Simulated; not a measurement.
# Re3RuAu: what a guessed cell relaxes into

Aim: relax a trial structure of Re3RuAu and see where it ends.

Computed with an electronic-structure code (DFT PBE, scalar-relativistic, plane waves, PAW, unless a step's input says otherwise).

### 1 The structure to begin with

It takes space group Fm-3m (No. 225, cubic). Conventional cell: a = 9.158 Å, b = 9.158 Å, c = 9.158 Å, α = 90.00°, β = 90.00°, γ = 90.00°. Around Re (site symmetry 4mm) lie 2 Ru at 2.15 to 2.43 Å. Ru (site symmetry m-3m) is surrounded by 6 Re at 2.43 Å. Around Ru (site symmetry m-3m) lie 6 Re at 2.15 Å. Au (site symmetry -43m) has 12 Re at 3.24 Å in its first shell of neighbours.

As a file:

```cif
data_structure
_symmetry_space_group_name_H-M 'P 1'
_symmetry_Int_Tables_number 1
_cell_length_a 6.4755
_cell_length_b 6.4755
_cell_length_c 6.4755
_cell_angle_alpha 60.000
_cell_angle_beta 60.000
_cell_angle_gamma 60.000
_cell_volume 192.00
loop_
_atom_site_label
_atom_site_type_symbol
_atom_site_fract_x
_atom_site_fract_y
_atom_site_fract_z
_atom_site_occupancy
Re1 Re 0.76539 0.23461 0.23461 1
Re2 Re 0.23461 0.23461 0.76539 1
Re3 Re 0.23461 0.76539 0.76539 1
Re4 Re 0.23461 0.76539 0.23461 1
Re5 Re 0.76539 0.23461 0.76539 1
Re6 Re 0.76539 0.76539 0.23461 1
Ru1 Ru 0.50000 0.50000 0.50000 1
Ru2 Ru 0.00000 0.00000 0.00000 1
Au1 Au 0.75000 0.75000 0.75000 1
Au2 Au 0.25000 0.25000 0.25000 1
```

A structure generator made this guess: species swapped into a database cell of KTlCl3 (Fm-3m, No. 225), with Au on the K sites, Ru on the Tl sites and Re on the Cl sites. Lengths come from tabulated atomic sizes and are only a guess.

### 2 A first look at the guess

The input, input.yaml:

```yaml
crystal:
  lattice:
    - [0.0, 4.57885449, 4.57885449]
    - [4.57885449, 0.0, 4.57885449]
    - [4.57885449, 4.57885449, 0.0]
  atoms:
    - { symbol: Re, position: [0.765387, 0.234613, 0.234613] }
    - { symbol: Re, position: [0.234613, 0.234613, 0.765387] }
    - { symbol: Re, position: [0.234613, 0.765387, 0.765387] }
    - { symbol: Re, position: [0.234613, 0.765387, 0.234613] }
    - { symbol: Re, position: [0.765387, 0.234613, 0.765387] }
    - { symbol: Re, position: [0.765387, 0.765387, 0.234613] }
    - { symbol: Ru, position: [0.5, 0.5, 0.5] }
    - { symbol: Ru, position: [0.0, 0.0, 0.0] }
    - { symbol: Au, position: [0.75, 0.75, 0.75] }
    - { symbol: Au, position: [0.25, 0.25, 0.25] }
basis:
  ecutwfc: 420
kpoints:
  mp_grid: { grid: [4, 4, 4] }
hamiltonian:
  xc: pbe
scf:
  occupations: { method: gaussian, width: 0.1 }
  lower_state_search: "off"
output:
  forces: true
  stress: true
  eigenvalues: true
```

Started as:

```console
$ dft run input.yaml --threads 1 --pin off --max-ram 2560MiB --backend cpu --events-out ev --progress --plain --runs-dir out
```

Output, shortened:

```text
[...]
SCF converged after 7 iterations
Free energy (F): -103240.413785 eV
[...]
E sigma→0 (E₀):  -103240.376528 eV
Entropy (-TS):   -0.074513 eV (-7.451 meV/atom)
Fermi energy:    17.522273 eV
[...]
--- Forces (eV/Å), atoms counted from 1 ---
  atom   1  Re     5.39781208     0.00000000    -0.00000000
  atom   2  Re    -0.00000000    -0.00000000     5.39781208
  atom   3  Re    -5.39781208    -0.00000000     0.00000000
  atom   4  Re    -0.00000000     5.39781208     0.00000000
  atom   5  Re     0.00000000    -5.39781208     0.00000000
  atom   6  Re     0.00000000    -0.00000000    -5.39781208
  atom   7  Ru     0.00000000    -0.00000000     0.00000000
  atom   8  Ru    -0.00000000    -0.00000000    -0.00000000
[...]
--- Stress (GPa, compression-positive) ---
       12.203644       0.000000       0.000000
       -0.000000      12.203644       0.000000
        0.000000       0.000000      12.203644
  P = ⅓ Tr σ = 12.2036 GPa (122.036 kbar)
--- Band table (eV; the first three rows and the last of 8) ---
[...]
```

Run time: 3.9 s. Hardware: 1 thread of Intel Xeon 6975P-C (Granite Rapids), shared host; peak memory 0.64 GiB.

From the probe: pressure 12.2 GPa, largest force 5.40 eV/Å, gap on this mesh none (metal). A guess like this is first relaxed loosely on the coarse mesh.

(Continued in part 2 of 3.)
